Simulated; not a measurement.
## MnCo: the effect of functional

MnCo:

```
Co Mn
1.0
     2.83445    0.00000    0.00000
     0.00000    2.83445    0.00000
     0.00000    0.00000    2.83445
Co Mn
1 1
Direct
  0.50000 0.50000 0.50000
  0.00000 0.00000 0.00000
```

The cell comes from a database or a generator and needn't be the stable form of this composition.

The cell isn't the ideal one: volume scaled by 0.98.

Alike in all runs:

```yaml
Program: an electronic-structure code
Task: single point
Potentials_or_basis: built-in PAW
k_mesh: 9 × 9 × 9
Occupations: fermi-dirac, width 0.05 eV
Spin: collinear spin, ferromagnetic start
Starting_moments: "[2.0, 4.0] μB"
```

```tsv
functional	cutoff	pressure (GPa)	moment (μB)
LDA	420 eV (not typed: the program's choice for these potentials)	-13.8	3.97
PBEsol	420 eV (not typed: the program's choice for these potentials)	?	?
r2SCAN	500 eV (not typed: the program's choice for these potentials)	1.7	4.05
```

Q: What does the run with functional PBEsol give?

A: Pressure -5.5 GPa; moment 4.01 μB.

Caveats: the PAW data sets come from PBE, with cores solved anew for the run's functional, which leaves a small shift of forces and pressure; the magnetic or orbital state may not be the lowest (some runs).

Wall time of the runs with 2 atoms in the input: LDA single point, 3.8 s; PBEsol single point, 5.5 s; r2SCAN single point, 11 s. They ran on one thread of Intel Xeon at 2.3 GHz. The times give a sense of scale, and aren't a controlled comparison. The hosts were shared with other jobs. The program was a development build.
